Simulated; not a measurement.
# The series with 12 electrons, Yb⁵⁸⁺ to Mt⁹⁷⁺

What does a rising nuclear charge do to the levels of a fixed set of electrons? The series is run ion by ion, each ion in its NIST ground configuration.

Program: a radial shooting solver on a logarithmic mesh, Libxc functionals. Level of theory: scalar-relativistic Kohn-Sham, PBE, spin-polarised, spherical densities, point nucleus. These are calculated values, not measurements, unless marked.

### Step 1. The atom as given

```
electrons     : 12
ions          : Yb⁵⁸⁺, Ta⁶¹⁺, Os⁶⁴⁺, Au⁶⁷⁺, Pb⁷⁰⁺, At⁷³⁺, Ra⁷⁶⁺, Pa⁷⁹⁺, Pu⁸²⁺, Bk⁸⁵⁺, Fm⁸⁸⁺, Lr⁹¹⁺, Sg⁹⁴⁺, Mt⁹⁷⁺
configuration : NIST ground configuration of each
```

In the logs a row gives level, spin channel, occupation and eigenvalue; Etot, Ekin, Encl (electron-nucleus), Eh (Hartree) and Exc are energies, all in hartree; err is the last residual, it the number of iterations.

### Step 2. Yb⁵⁸⁺, [Ne] 3s2

The run's settings:

```text
Z 70
configuration [Ne] 3s2 3p0 4s0 3d0
relativity scalar-relativistic
functional pbe,pbe
spin polarised
nucleus point
c 137.035999084
```

What it wrote:

```text
1s      1   1.0000       -2424.10267371
2s      1   1.0000        -545.40408819
2p      1   3.0000        -501.67046580
3s      1   1.0000        -223.47458344
3p      1   0.0000        -210.46198928
4s      1   0.0000        -120.35536951
3d      1   0.0000        -198.97672755
1s      2   1.0000       -2424.10267371
2s      2   1.0000        -545.40408819
2p      2   3.0000        -501.67046580
3s      2   1.0000        -223.47458344
3p      2   0.0000        -210.46198928
4s      2   0.0000        -120.35536951
3d      2   0.0000        -198.97672755
Etot -10237.65490794412
Ekin 11433.914492268026
Encl -22417.639112351346
Eh 881.0350203629006
Exc -134.9653082236994
err 1.3015281876186175e-09
it 13
```

3s is the highest filled level (-6081.1 eV).

Sizes of the orbitals, from the radial functions (bohr):

| level | occupation | energy (eV) | <r> | outermost maximum (interpolated) | 90 % within | nodes |
| --- | --- | --- | --- | --- | --- | --- |
| 1s | 2 | -65963 | 0.01964 | 0.0124 | 0.0357 | 0 |
| 2s | 2 | -14841.2 | 0.08212 | 0.0700 | 0.127 | 1 |
| 2p | 6 | -13651.1 | 0.07283 | 0.0570 | 0.118 | 0 |
| 3s | 2 | -6081.1 | 0.1968 | 0.187 | 0.286 | 2 |
| 3p | 0 | -5727.0 | 0.1921 | 0.182 | 0.284 | 1 |
| 3d | 0 | -5414.4 | 0.1688 | 0.144 | 0.256 | 0 |
| 4s | 0 | -3275.0 | 0.3630 | 0.368 | 0.511 | 3 |

The radial density on a logarithmic grid:

```csv
r (bohr),4πr²ρ (e/bohr)
0.000891,5.053
0.00123,8.350
0.00170,13.71
0.00235,21.70
0.00323,33.18
0.00448,48.82
0.00618,66.63
0.00850,83.29
0.0118,92.92
0.0163,90.18
0.0224,79.43
0.0311,76.68
0.0428,93.67
0.0589,109.2
0.0818,86.10
0.113,40.56
0.155,19.13
0.215,12.57
0.297,3.575
0.409,0.2446
```

### Step 3. Ta⁶¹⁺, [Ne] 3s2

Changes since step 2:

```diff
@@ -1,2 +1,2 @@
-Z 70
+Z 73
 configuration [Ne] 3s2 3p0 4s0 3d0
```

What it wrote:

```text
1s      1   1.0000       -2664.36075224
2s      1   1.0000        -603.88840824
2p      1   3.0000        -552.83903220
3s      1   1.0000        -247.63869683
3p      1   0.0000        -232.53132474
4s      1   0.0000        -133.36333960
3d      1   0.0000        -219.73371748
1s      2   1.0000       -2664.36075224
2s      2   1.0000        -603.88840824
2p      2   3.0000        -552.83903220
3s      2   1.0000        -247.63869683
3p      2   0.0000        -232.53132474
4s      2   0.0000        -133.36333960
3d      2   0.0000        -219.73371748
Etot -11234.853343265104
Ekin 12692.419764017563
Encl -24712.527749058227
Eh 927.5037160795939
Exc -142.2490743040347
err 1.1543742317162085e-09
it 13
```

The top filled level is 3s, -6738.6 eV.

### Step 4. Os⁶⁴⁺, [Ne] 3s2

Changes since step 3:

```diff
@@ -1,2 +1,2 @@
-Z 73
+Z 76
 configuration [Ne] 3s2 3p0 4s0 3d0
```

What it wrote:

```text
1s      1   1.0000       -2919.18576287
2s      1   1.0000        -666.28963051
2p      1   3.0000        -606.73485298
3s      1   1.0000        -273.34030011
3p      1   0.0000        -255.80257909
4s      1   0.0000        -147.16518543
3d      1   0.0000        -241.54721306
1s      2   1.0000       -2919.18576287
2s      2   1.0000        -666.28963051
2p      2   3.0000        -606.73485298
3s      2   1.0000        -273.34030011
3p      2   0.0000        -255.80257909
4s      2   0.0000        -147.16518543
3d      2   0.0000        -241.54721306
Etot -12289.423268521185
Ekin 14056.449623447428
Encl -27171.124325680838
Eh 974.9917656363391
Exc -149.74033192411565
err 1.0376263528189638e-09
it 13
```

Highest occupied level: 3s at -7438.0 eV.

### Step 5. Au⁶⁷⁺, [Ne] 3s2

Changes since step 4:

```diff
@@ -1,2 +1,2 @@
-Z 76
+Z 79
 configuration [Ne] 3s2 3p0 4s0 3d0
```

What it wrote:

```text
1s      1   1.0000       -3189.32280679
2s      1   1.0000        -732.83868775
2p      1   3.0000        -663.40429570
3s      1   1.0000        -300.65211515
3p      1   0.0000        -280.29617599
4s      1   0.0000        -161.79152949
3d      1   0.0000        -264.42300162
1s      2   1.0000       -3189.32280679
2s      2   1.0000        -732.83868775
2p      2   3.0000        -663.40429570
3s      2   1.0000        -300.65211515
3p      2   0.0000        -280.29617599
4s      2   0.0000        -161.79152949
3d      2   0.0000        -264.42300162
Etot -13403.82732415924
Ekin 15536.783974407728
Encl -29806.741404691216
Eh 1023.5917376450079
Exc -157.46163152076014
err 9.328360954957014e-10
it 13
```

3s is the highest filled level (-8181.2 eV).

### Step 6. Pb⁷⁰⁺, [Ne] 3s2

Changes since step 5:

```diff
@@ -1,2 +1,2 @@
-Z 79
+Z 82
 configuration [Ne] 3s2 3p0 4s0 3d0
```

What it wrote:

```text
1s      1   1.0000       -3475.61837656
2s      1   1.0000        -803.79891541
2p      1   3.0000        -722.89626823
3s      1   1.0000        -329.65647777
3p      1   0.0000        -306.03377541
4s      1   0.0000        -177.27684815
3d      1   0.0000        -288.36714457
1s      2   1.0000       -3475.61837656
2s      2   1.0000        -803.79891541
2p      2   3.0000        -722.89626823
3s      2   1.0000        -329.65647777
3p      2   0.0000        -306.03377541
4s      2   0.0000        -177.27684815
3d      2   0.0000        -288.36714457
Etot -14580.840321503345
Ekin 17146.163078497364
Encl -32634.971615331146
Eh 1073.4071391163059
Exc -165.43892378586844
err 8.438289313660301e-10
it 13
```

3s is the highest filled level (-8970.4 eV).

### Step 7. At⁷³⁺, [Ne] 3s2

Changes since step 6:

```diff
@@ -1,2 +1,2 @@
-Z 82
+Z 85
 configuration [Ne] 3s2 3p0 4s0 3d0
```

What it wrote:

```text
1s      1   1.0000       -3779.03925368
2s      1   1.0000        -879.47221211
2p      1   3.0000        -785.26227845
3s      1   1.0000        -360.44706370
3p      1   0.0000        -333.03831972
4s      1   0.0000        -193.66013129
3d      1   0.0000        -313.38596859
1s      2   1.0000       -3779.03925368
2s      2   1.0000        -879.47221211
2p      2   3.0000        -785.26227845
3s      2   1.0000        -360.44706370
3p      2   0.0000        -333.03831972
4s      2   0.0000        -193.66013129
3d      2   0.0000        -313.38596859
Etot -15823.605178236567
Ekin 18899.774430378893
Encl -35674.231873541554
Eh 1124.5546166964155
Exc -173.7023517703226
err 7.680510430043265e-10
it 13
```

The top filled level is 3s, -9808.3 eV.

### Step 8. Ra⁷⁶⁺, [Ne] 3s2

Changes since step 7:

```diff
@@ -1,2 +1,2 @@
-Z 85
+Z 88
 configuration [Ne] 3s2 3p0 4s0 3d0
```

What it wrote:

```text
1s      1   1.0000       -4100.69635136
2s      1   1.0000        -960.20683214
2p      1   3.0000        -850.55648765
3s      1   1.0000        -393.13105739
3p      1   0.0000        -361.33408088
4s      1   0.0000        -210.98570722
3d      1   0.0000        -339.48605399
1s      2   1.0000       -4100.69635136
2s      2   1.0000        -960.20683214
2p      2   3.0000        -850.55648765
3s      2   1.0000        -393.13105739
3p      2   0.0000        -361.33408088
4s      2   0.0000        -210.98570722
3d      2   0.0000        -339.48605399
Etot -17135.703390056424
Ekin 20815.90007311404
Encl -38946.482927666584
Eh 1177.166750235487
Exc -182.28728573936635
err 7.038303517269166e-10
it 13
```

The top filled level is 3s, -10697.6 eV.

### Step 9. Pa⁷⁹⁺, [Ne] 3s2

Changes since step 8:

```diff
@@ -1,2 +1,2 @@
-Z 88
+Z 91
 configuration [Ne] 3s2 3p0 4s0 3d0
```

What it wrote:

```text
1s      1   1.0000       -4441.87518011
2s      1   1.0000       -1046.40736819
2p      1   3.0000        -918.83575235
3s      1   1.0000        -427.83191166
3p      1   0.0000        -390.94670686
4s      1   0.0000        -229.30428718
3d      1   0.0000        -366.67421900
1s      2   1.0000       -4441.87518011
2s      2   1.0000       -1046.40736819
2p      2   3.0000        -918.83575235
3s      2   1.0000        -427.83191166
3p      2   0.0000        -390.94670686
4s      2   0.0000        -229.30428718
3d      2   0.0000        -366.67421900
Etot -18521.244963106208
Ekin 22916.79108581052
Encl -42478.196003388955
Eh 1231.3956506674472
Exc -191.2356961952203
err 6.494678629998661e-10
it 13
```

Highest occupied level: 3s at -11641.9 eV.

### Step 10. Pu⁸²⁺, [Ne] 3s2

Changes since step 9:

```diff
@@ -1,2 +1,2 @@
-Z 91
+Z 94
 configuration [Ne] 3s2 3p0 4s0 3d0
```

What it wrote:

```text
1s      1   1.0000       -4804.07533405
2s      1   1.0000       -1138.54772412
2p      1   3.0000        -990.15964669
3s      1   1.0000        -464.69290890
3p      1   0.0000        -421.90326560
4s      1   0.0000        -248.67430633
3d      1   0.0000        -394.95749856
1s      2   1.0000       -4804.07533405
2s      2   1.0000       -1138.54772412
2p      2   3.0000        -990.15964669
3s      2   1.0000        -464.69290890
3p      2   0.0000        -421.90326560
4s      2   0.0000        -248.67430633
3d      2   0.0000        -394.95749856
Etot -19984.984848893546
Ekin 25229.870282835145
Encl -46301.674794096456
Eh 1287.4176693836953
Exc -200.59800701593156
err 6.046839588731679e-10
it 13
```

The top filled level is 3s, -12644.9 eV.

### Step 11. Bk⁸⁵⁺, [Ne] 3s2

Changes since step 10:

```diff
@@ -1,2 +1,2 @@
-Z 94
+Z 97
 configuration [Ne] 3s2 3p0 4s0 3d0
```

What it wrote:

```text
1s      1   1.0000       -5189.06249926
2s      1   1.0000       -1237.18824728
2p      1   3.0000       -1064.59045325
3s      1   1.0000        -503.88183034
3p      1   0.0000        -454.23228281
4s      1   0.0000        -269.16367301
3d      1   0.0000        -424.34311507
1s      2   1.0000       -5189.06249926
2s      2   1.0000       -1237.18824728
2p      2   3.0000       -1064.59045325
3s      2   1.0000        -503.88183034
3p      2   0.0000        -454.23228281
4s      2   0.0000        -269.16367301
3d      2   0.0000        -424.34311507
Etot -21532.476168219044
Ekin 27789.419948657356
Encl -50456.900146464075
Eh 1345.4396745382353
Exc -210.43564495056052
err 5.695577326208446e-10
it 13
```

The top filled level is 3s, -13711.3 eV.

### Step 12. Fm⁸⁸⁺, [Ne] 3s2

Changes since step 11:

```diff
@@ -1,2 +1,2 @@
-Z 97
+Z 100
 configuration [Ne] 3s2 3p0 4s0 3d0
```

What it wrote:

```text
1s      1   1.0000       -5598.93822037
2s      1   1.0000       -1342.99877341
2p      1   3.0000       -1142.19310436
3s      1   1.0000        -545.59719060
3p      1   0.0000        -487.96376863
4s      1   0.0000        -290.85209204
3d      1   0.0000        -454.83843803
1s      2   1.0000       -5598.93822037
2s      2   1.0000       -1342.99877341
2p      2   3.0000       -1142.19310436
3s      2   1.0000        -545.59719060
3p      2   0.0000        -487.96376863
4s      2   0.0000        -290.85209204
3d      2   0.0000        -454.83843803
Etot -23170.27561756591
Ekin 30639.004919175837
Encl -54994.16349993489
Eh 1405.7075869726818
Exc -220.82462377954081
err 5.445540597508193e-10
it 13
```

The top filled level is 3s, -14846.5 eV.

### Step 13. Lr⁹¹⁺, [Ne] 3s2

Changes since step 12:

```diff
@@ -1,2 +1,2 @@
-Z 100
+Z 103
 configuration [Ne] 3s2 3p0 4s0 3d0
```

What it wrote:

```text
1s      1   1.0000       -6036.23547373
2s      1   1.0000       -1456.79028343
2p      1   3.0000       -1223.03504537
3s      1   1.0000        -590.07673762
3p      1   0.0000        -523.12922472
4s      1   0.0000        -313.83421516
3d      1   0.0000        -486.45092714
1s      2   1.0000       -6036.23547373
2s      2   1.0000       -1456.79028343
2p      2   3.0000       -1223.03504537
3s      2   1.0000        -590.07673762
3p      2   0.0000        -523.12922472
4s      2   0.0000        -313.83421516
3d      2   0.0000        -486.45092714
Etot -24906.224734796415
Ekin 33835.04345730357
Encl -59977.92574355506
Eh 1468.518260150374
Exc -231.8607086952946
err 5.312483356335255e-10
it 13
```

3s is the highest filled level (-16056.8 eV).

### Step 14. Sg⁹⁴⁺, [Ne] 3s2

Changes since step 13:

```diff
@@ -1,2 +1,2 @@
-Z 103
+Z 106
 configuration [Ne] 3s2 3p0 4s0 3d0
```

What it wrote:

```text
1s      1   1.0000       -6504.05281247
2s      1   1.0000       -1579.55946251
2p      1   3.0000       -1307.18597441
3s      1   1.0000        -637.60932435
3p      1   0.0000        -559.76161842
4s      1   0.0000        -338.22401732
3d      1   0.0000        -519.18805121
1s      2   1.0000       -6504.05281247
2s      2   1.0000       -1579.55946251
2p      2   3.0000       -1307.18597441
3s      2   1.0000        -637.60932435
3p      2   0.0000        -559.76161842
4s      2   0.0000        -338.22401732
3d      2   0.0000        -519.18805121
Etot -26749.84460803975
Ekin 37452.2308225007
Encl -65492.644817488785
Eh 1534.236458684853
Exc -243.66707173652
err 5.322397856170191e-10
it 13
```

The top filled level is 3s, -17350.2 eV.

### Step 15. Mt⁹⁷⁺, [Ne] 3s2

Changes since step 14:

```diff
@@ -1,2 +1,2 @@
-Z 106
+Z 109
 configuration [Ne] 3s2 3p0 4s0 3d0
```

What it wrote:

```text
1s      1   1.0000       -7006.24808309
2s      1   1.0000       -1712.55323398
2p      1   3.0000       -1394.71738380
3s      1   1.0000        -688.55196642
3p      1   0.0000        -597.89530143
4s      1   0.0000        -364.16104969
3d      1   0.0000        -553.05716952
1s      2   1.0000       -7006.24808309
2s      2   1.0000       -1712.55323398
2p      2   3.0000       -1394.71738380
3s      2   1.0000        -688.55196642
3p      2   0.0000        -597.89530143
4s      2   0.0000        -364.16104969
3d      2   0.0000        -553.05716952
Etot -28712.905911635713
Ekin 41592.07248937617
Encl -71651.89226477928
Eh 1603.319885234617
Exc -256.40602146722455
err 5.533327150044379e-10
it 13
```

The top filled level is 3s, -18736.5 eV.

### Step 16. Summary of results

```csv
ion,E (hartree),ε(2p) (eV),ε(3s) (eV),"ε(3p, empty) (eV)","ε(3d, empty) (eV)","ε(4s, empty) (eV)",<r>(3s) (bohr)
Yb⁵⁸⁺,-10237.6549,-13651.1,-6081.1,-5727.0,-5414.4,-3275.0,0.1968
Ta⁶¹⁺,-11234.8533,-15043.5,-6738.6,-6327.5,-5979.3,-3629.0,0.1866
Os⁶⁴⁺,-12289.4233,-16510.1,-7438.0,-6960.7,-6572.8,-4004.6,0.1773
Au⁶⁷⁺,-13403.8273,-18052.2,-8181.2,-7627.2,-7195.3,-4402.6,0.1686
Pb⁷⁰⁺,-14580.8403,-19671.0,-8970.4,-8327.6,-7846.9,-4823.9,0.1605
At⁷³⁺,-15823.6052,-21368,-9808.3,-9062.4,-8527.7,-5269.8,0.1530
Ra⁷⁶⁺,-17135.7034,-23145,-10697.6,-9832.4,-9237.9,-5741.2,0.1459
Pa⁷⁹⁺,-18521.2450,-25003,-11641.9,-10638.2,-9977.7,-6239.7,0.1393
Pu⁸²⁺,-19984.9848,-26944,-12644.9,-11480.6,-10747.3,-6766.8,0.1330
Bk⁸⁵⁺,-21532.4762,-28969,-13711.3,-12360.3,-11547.0,-7324.3,0.1271
Fm⁸⁸⁺,-23170.2756,-31081,-14846.5,-13278.2,-12376.8,-7914.5,0.1214
Lr⁹¹⁺,-24906.2247,-33280,-16056.8,-14235.1,-13237.0,-8539.9,0.1160
Sg⁹⁴⁺,-26749.8446,-35570,-17350.2,-15231.9,-14127.8,-9203.5,0.1108
Mt⁹⁷⁺,-28712.9059,-37952,-18736.5,-16269.6,-15049.5,-9909.3,0.1058
```

**Reading.** Between Yb⁵⁸⁺ and Mt⁹⁷⁺, 3s binds 3.08 times more strongly and its mean radius falls by a factor 1.86. The order of these tabulated levels, which need not hold every outer shell, does not change along the series.

Timing: 14 timed runs behind this needed 0.13 to 0.14 s of wall time each (median 0.13 s), on one thread (processor not recorded).
